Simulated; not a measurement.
# CH₅BOS: one molecule under many settings

How do the results and run time of CH₅BOS respond when the settings are drawn wide?

Program: an electronic-structure code, Gaussian basis. Level of theory: the settings change from run to run. These are calculated values, not measurements.

**1. The molecule**

The geometry comes from an earlier relaxation with PBE0-D4 in a triple-zeta def2 set; it is a stationary point, not always the lowest conformer.

SMILES `CSBO`, 9 atoms, charge 0, spin multiplicity 1.

Atoms are counted from 1 here; the program's logs count them from 0.

Bond lengths: C1–S2 1.810 Å, C1–H5 1.089 Å, C1–H6 1.089 Å, C1–H7 1.089 Å, S2–B3 1.792 Å, B3–O4 1.356 Å, B3–H8 1.201 Å, O4–H9 0.959 Å. Angles: S2–C1–H5 110.2°, S2–C1–H6 109.3°, S2–C1–H7 109.3°, H5–C1–H6 109.4°, H5–C1–H7 109.4°, H6–C1–H7 109.2°, C1–S2–B3 102.3°, S2–B3–O4 117.9°, S2–B3–H8 120.0°, O4–B3–H8 122.1°, B3–O4–H9 113.0°.

Geometry (Å):

```xyz
9
charge 0, multiplicity 1
C    -0.4038    1.1645   -1.0752
S     0.7034    0.9015    0.3318
B     0.3445   -0.7948    0.7865
O     1.0201   -1.3272    1.8347
H    -0.9810    0.2628   -1.2731
H    -1.0819    1.9869   -0.8504
H     0.1863    1.4177   -1.9551
H    -0.4726   -1.4217    0.1682
H     0.7735   -2.2360    2.0158
```

**2. HSE06/6-31G**

Options: a grid of angular degree 11, D3(BJ) dispersion, high accuracy.

File in.yaml:

```yaml
crystal:
  periodic: [false, false, false]
  atoms:
    - {symbol: C, position_ang: [-0.403783, 1.164550, -1.075155]}
    - {symbol: S, position_ang: [0.703413, 0.901518, 0.331822]}
    - {symbol: B, position_ang: [0.344539, -0.794794, 0.786457]}
    - {symbol: O, position_ang: [1.020068, -1.327190, 1.834662]}
    - {symbol: H, position_ang: [-0.981026, 0.262810, -1.273147]}
    - {symbol: H, position_ang: [-1.081917, 1.986891, -0.850434]}
    - {symbol: H, position_ang: [0.186259, 1.417717, -1.955134]}
    - {symbol: H, position_ang: [-0.472556, -1.421684, 0.168153]}
    - {symbol: H, position_ang: [0.773502, -2.236017, 2.015776]}
basis:
  gaussian: {orbitals: 6-31G, final_grid: {core_spheres: 5, valence_spheres: 4, degree: 11}}
hamiltonian: {xc: {name: HSE06}, dispersion: d3bj}
accuracy: high
```

Run with:

```console
> dft run in.yaml --threads 2 --pin off --events-out ev --progress --plain --max-ram 4352MiB
```

What it wrote:

```text
Functional definition: HSE06
  name "HSE06"
  cite "Heyd, Scuseria & Ernzerhof, J. Chem. Phys. 118, 8207 (2003) doi:10.1063/1.1564060"
  cite "Krukau, Vydrov, Izmaylov & Scuseria, J. Chem. Phys. 125, 224106 (2006) doi:10.1063/1.2404663"
  cite "Heyd & Scuseria, J. Chem. Phys. 120, 7274 (2004) doi:10.1063/1.1668634"
  cite "Ernzerhof & Perdew, J. Chem. Phys. 109, 3313 (1998) doi:10.1063/1.476928"
  cite "Perdew, Burke & Ernzerhof, Phys. Rev. Lett. 77, 3865 (1996) doi:10.1103/PhysRevLett.77.3865"
  parent pbe
  parameter a = 0.25
  parameter omega = 0.11/bohr
  # The whole range is PBE's own exchange, as in plane waves. The composition of these papers is wPBEh.
  exchange = pbe_x - a*pbe_x_sr(omega) + a*exact_x_sr(omega)
  correlation = pbe_c
1232 factors; integrals over basis functions are off by at most 4.9e-9 eV
105 factors; integrals over basis functions are off by at most 1.0e-9 eV
mean field evaluation 1: about -14663.1326 eV, gradient 4.8e1 eV
mean field evaluation 2: about -14656.8198 eV, gradient 7.4e1 eV
mean field evaluation 4: about -14667.6813 eV, gradient 2.7e0 eV
mean field evaluation 8: about -14667.8978 eV, gradient 1.9e-1 eV
mean field evaluation 16: about -14667.8979 eV, gradient 3.0e-6 eV
mean field -14667.89791424 eV, -539.0353060900 hartree, gradient 1.9e-8 eV, S^2 0.000000; 0 other end points of the search recorded, 0 dependent functions left out
reference -14667.89791603 eV, -539.0353061557 hartree; 20, 20 occupied and 30, 30 virtual orbitals, 1232 factors
Total energy: -14668.00297906 eV, -539.0391671508 hartree
```

It took 0.75 s on 2 threads of Arm Neoverse V2, shared host.

**3. CAM-B3LYP/cc-pVTZ-DK**

Options: unrestricted orbitals, a point charge of 2.00 e beside it.

in.yaml, as its differences from that of step 2:

```diff
@@ -13,4 +13,5 @@
 basis:
-  gaussian: {orbitals: 6-31G, final_grid: {core_spheres: 5, valence_spheres: 4, degree: 11}}
-hamiltonian: {xc: {name: HSE06}, dispersion: d3bj}
-accuracy: high
+  gaussian: {orbitals: cc-pVTZ-DK, point_charges: [{charge: 2.00, position_ang: [4.146, -0.920, -0.580]}]}
+magnetization: {spin_polarized: true, initial_magnetization: 0}
+hamiltonian: {xc: {name: CAM-B3LYP}}
+output: {forces: true}
```

Launched as before.

What it wrote, cut to the lines that bear on the results:

```text
Functional definition: CAM-B3LYP
  name "CAM-B3LYP"
  cite "Yanai, Tew & Handy, Chem. Phys. Lett. 393, 51 (2004) doi:10.1016/j.cplett.2004.06.011"
  cite "Iikura, Tsuneda, Yanai & Hirao, J. Chem. Phys. 115, 3540 (2001) doi:10.1063/1.1383587"
  cite "Becke, Phys. Rev. A 38, 3098 (1988) doi:10.1103/PhysRevA.38.3098"
  cite "Lee, Yang & Parr, Phys. Rev. B 37, 785 (1988) doi:10.1103/PhysRevB.37.785"
  cite "Vosko, Wilk & Nusair, Can. J. Phys. 58, 1200 (1980) doi:10.1139/p80-159"
[...]
  # Exact exchange under (alpha + beta erf(omega r))/r, Becke's under what is left of 1/r.
[...]
1131 factors; their error is unknown
267 factors; integrals over basis functions are off by at most 1.4e-5 eV
[...]
mean field -14712.51202380 eV, -540.6748443759 hartree, gradient 6.6e-5 eV, S^2 0.000000; 0 other end points of the search recorded, 0 dependent functions left out
[...]
Total energy: -14712.51214087 eV, -540.6748486779 hartree
Relativity: scalar
Atom 0 at    -0.403783     1.164550    -1.075155 Å, force    -0.174006     0.062331    -0.513283 eV/Å
Atom 1 at     0.703413     0.901518     0.331822 Å, force     0.772487    -0.201405    -0.042260 eV/Å
Atom 2 at     0.344539    -0.794794     0.786457 Å, force    -0.511695    -0.260876     0.002470 eV/Å
Atom 3 at     1.020068    -1.327190     1.834662 Å, force     0.615370    -0.025774    -0.460104 eV/Å
Atom 4 at    -0.981026     0.262810    -1.273147 Å, force     0.050651     0.130582     0.060113 eV/Å
Atom 5 at    -1.081917     1.986891    -0.850434 Å, force     0.140293    -0.099897     0.052256 eV/Å
Atom 6 at     0.186259     1.417717    -1.955134 Å, force    -0.146836     0.039176     0.088609 eV/Å
Atom 7 at    -0.472556    -1.421684     0.168153 Å, force     0.222047     0.121610     0.157426 eV/Å
Atom 8 at     0.773502    -2.236017     2.015776 Å, force    -0.230296    -0.126870     0.289376 eV/Å
Dipole moment:    -0.898810    -0.128585    -0.142757 e Å
```

Run time: 6 s. Hardware: 2 threads of Arm Neoverse V2, shared host; peak memory 0.56 GiB.

Largest force 0.799 eV/Å, dipole 4.41 D, ⟨S²⟩ 0.000.

**4. B3LYP5/def2-mTZVP**

Set apart from the defaults: atoms shaken by 0.15 Å, density fitting with def2-universal-jkfit.

File in.yaml:

```yaml
crystal:
  periodic: [false, false, false]
  atoms:
    - {symbol: C, position_ang: [-0.398554, 0.953680, -1.037616]}
    - {symbol: S, position_ang: [0.750673, 1.023037, 0.084554]}
    - {symbol: B, position_ang: [0.415070, -0.761284, 0.651713]}
    - {symbol: O, position_ang: [0.912743, -1.447589, 1.843641]}
    - {symbol: H, position_ang: [-1.190262, 0.351080, -1.197669]}
    - {symbol: H, position_ang: [-1.046748, 1.994746, -1.063180]}
    - {symbol: H, position_ang: [0.386339, 1.644223, -1.904041]}
    - {symbol: H, position_ang: [-0.386958, -1.338577, 0.078354]}
    - {symbol: H, position_ang: [0.662343, -2.413374, 1.931112]}
basis:
  gaussian: {orbitals: def2-mTZVP, fitting: {mean_field: def2-universal-jkfit}}
hamiltonian: {xc: {name: B3LYP5}}
```

The command is unchanged.

What it wrote, cut to the lines that bear on the results:

```text
Functional definition: B3LYP5
  name "B3LYP5"
  cite "Stephens, Devlin, Chabalowski & Frisch, J. Phys. Chem. 98, 11623 (1994) doi:10.1021/j100096a001"
  cite "Becke, Phys. Rev. A 38, 3098 (1988) doi:10.1103/PhysRevA.38.3098"
  cite "Lee, Yang & Parr, Phys. Rev. B 37, 785 (1988) doi:10.1103/PhysRevB.37.785"
  cite "Vosko, Wilk & Nusair, Can. J. Phys. 58, 1200 (1980) doi:10.1139/p80-159"
[...]
445 factors; integrals over basis functions are off by at most 8.8e-1 eV
[...]
mean field -14673.68003791 eV, -539.2477952157 hartree, gradient 4.3e-5 eV, S^2 0.000000; 0 other end points of the search recorded, 0 dependent functions left out
reference -14673.68029223 eV, -539.2478045617 hartree; 20, 20 occupied and 79, 79 virtual orbitals, 445 factors
Total energy: -14673.68029223 eV, -539.2478045617 hartree
```

It took 0.9 s on 2 threads of Arm Neoverse V2, shared host.

**5. revPBE0/cc-pVTZ**

Set apart from the defaults: charge -1, multiplicity 2, restricted open-shell orbitals, D4 dispersion.

File in.yaml:

```yaml
crystal:
  periodic: [false, false, false]
  atoms:
    - {symbol: C, position_ang: [-0.403783, 1.164550, -1.075155]}
    - {symbol: S, position_ang: [0.703413, 0.901518, 0.331822]}
    - {symbol: B, position_ang: [0.344539, -0.794794, 0.786457]}
    - {symbol: O, position_ang: [1.020068, -1.327190, 1.834662]}
    - {symbol: H, position_ang: [-0.981026, 0.262810, -1.273147]}
    - {symbol: H, position_ang: [-1.081917, 1.986891, -0.850434]}
    - {symbol: H, position_ang: [0.186259, 1.417717, -1.955134]}
    - {symbol: H, position_ang: [-0.472556, -1.421684, 0.168153]}
    - {symbol: H, position_ang: [0.773502, -2.236017, 2.015776]}
basis:
  gaussian: {orbitals: cc-pVTZ}
total_charge: -1
magnetization: {spin_polarized: false, initial_magnetization: 1}
hamiltonian: {xc: {name: revPBE0}, dispersion: d4}
output: {forces: true}
```

The command is unchanged.

What it wrote, cut to the lines that bear on the results:

```text
Functional definition: revPBE0
  name "revPBE0"
  cite "Zhang & Yang, Phys. Rev. Lett. 80, 890 (1998) doi:10.1103/PhysRevLett.80.890"
  cite "Adamo & Barone, J. Chem. Phys. 110, 6158 (1999) doi:10.1063/1.478522"
  cite "Perdew, Burke & Ernzerhof, Phys. Rev. Lett. 77, 3865 (1996) doi:10.1103/PhysRevLett.77.3865"
[...]
1136 factors; their error is unknown
[...]
mean field -14675.56531128 eV, -539.3170777339 hartree, gradient 8.1e-6 eV, S^2 0.750000; 7 other end points of the search recorded, 0 dependent functions left out
[...]
reference -14675.56534910 eV, -539.3170791239 hartree; 21, 20 occupied and 173, 174 virtual orbitals, 1136 factors
Total energy: -14676.00302432 eV, -539.3331633917 hartree
Atom 0 at    -0.403783     1.164550    -1.075155 Å, force     0.080187    -0.075686     0.127272 eV/Å
Atom 1 at     0.703413     0.901518     0.331822 Å, force     0.670252     2.002182    -0.246920 eV/Å
Atom 2 at     0.344539    -0.794794     0.786457 Å, force    -2.365097    -0.911158    -2.252115 eV/Å
Atom 3 at     1.020068    -1.327190     1.834662 Å, force     2.005957    -1.374433     3.005212 eV/Å
Atom 4 at    -0.981026     0.262810    -1.273147 Å, force     0.003748    -0.093721     0.053686 eV/Å
Atom 5 at    -1.081917     1.986891    -0.850434 Å, force    -0.114024     0.079706    -0.050709 eV/Å
Atom 6 at     0.186259     1.417717    -1.955134 Å, force    -0.006828     0.030019    -0.146556 eV/Å
Atom 7 at    -0.472556    -1.421684     0.168153 Å, force    -0.241892    -0.077305    -0.237283 eV/Å
Atom 8 at     0.773502    -2.236017     2.015776 Å, force    -0.032303     0.420396    -0.252587 eV/Å
Dipole moment:    -0.136393     0.241288    -0.280585 e Å
```

It took 24 s on 2 threads of Arm Neoverse V2, shared host; peak memory 0.69 GiB.

Largest force 3.866 eV/Å.

**6. B3LYP/cc-pVDZ**

Options: coordinates scaled by 1.12.

File in.yaml:

```yaml
crystal:
  periodic: [false, false, false]
  atoms:
    - {symbol: C, position_ang: [-0.452237, 1.304296, -1.204174]}
    - {symbol: S, position_ang: [0.787822, 1.009701, 0.371641]}
    - {symbol: B, position_ang: [0.385884, -0.890169, 0.880832]}
    - {symbol: O, position_ang: [1.142476, -1.486452, 2.054821]}
    - {symbol: H, position_ang: [-1.098749, 0.294347, -1.425925]}
    - {symbol: H, position_ang: [-1.211747, 2.225318, -0.952486]}
    - {symbol: H, position_ang: [0.208611, 1.587843, -2.189750]}
    - {symbol: H, position_ang: [-0.529262, -1.592286, 0.188332]}
    - {symbol: H, position_ang: [0.866322, -2.504340, 2.257669]}
basis:
  gaussian: {orbitals: cc-pVDZ}
hamiltonian: {xc: {name: B3LYP}}
output: {forces: true}
```

The command is unchanged.

What it wrote, cut to the lines that bear on the results:

```text
Functional definition: B3LYP
  name "B3LYP"
  cite "Stephens, Devlin, Chabalowski & Frisch, J. Phys. Chem. 98, 11623 (1994) doi:10.1021/j100096a001"
  cite "Becke, Phys. Rev. A 38, 3098 (1988) doi:10.1103/PhysRevA.38.3098"
  cite "Lee, Yang & Parr, Phys. Rev. B 37, 785 (1988) doi:10.1103/PhysRevB.37.785"
  cite "Vosko, Wilk & Nusair, Can. J. Phys. 58, 1200 (1980) doi:10.1139/p80-159"
[...]
799 factors; integrals over basis functions are off by at most 1.5e-3 eV
[...]
mean field -14677.93354479 eV, -539.4041087103 hartree, gradient 3.0e-5 eV, S^2 0.000000; 0 other end points of the search recorded, 0 dependent functions left out
[...]
reference -14677.93378961 eV, -539.4041177074 hartree; 20, 20 occupied and 65, 65 virtual orbitals, 799 factors
Total energy: -14677.93378961 eV, -539.4041177074 hartree
Atom 0 at    -0.452237     1.304296    -1.204174 Å, force    -0.677624    -0.019712    -0.767930 eV/Å
Atom 1 at     0.787822     1.009701     0.371641 Å, force    -1.703954    -2.199608    -0.833947 eV/Å
Atom 2 at     0.385884    -0.890169     0.880832 Å, force     0.741325    -0.804271     1.262713 eV/Å
Atom 3 at     1.142476    -1.486452     2.054821 Å, force    -2.774630    -1.291614    -2.528103 eV/Å
Atom 4 at    -1.098749     0.294347    -1.425925 Å, force     1.609169     2.394838     0.613069 eV/Å
Atom 5 at    -1.211747     2.225318    -0.952486 Å, force     1.910372    -2.230455    -0.457259 eV/Å
Atom 6 at     0.208611     1.587843    -2.189750 Å, force    -1.466704    -0.714860     2.484062 eV/Å
Atom 7 at    -0.529262    -1.592286     0.188332 Å, force     1.651248     1.276035     1.244854 eV/Å
Atom 8 at     0.866322    -2.504340     2.257669 Å, force     0.710798     3.589647    -1.017461 eV/Å
Dipole moment:    -0.314377    -0.320679    -0.197375 e Å
```

It took 1.4 s on 2 threads of Arm Neoverse V2, shared host.

Largest force 3.970 eV/Å, dipole 2.36 D.

(Continued in part 2 of 2.)
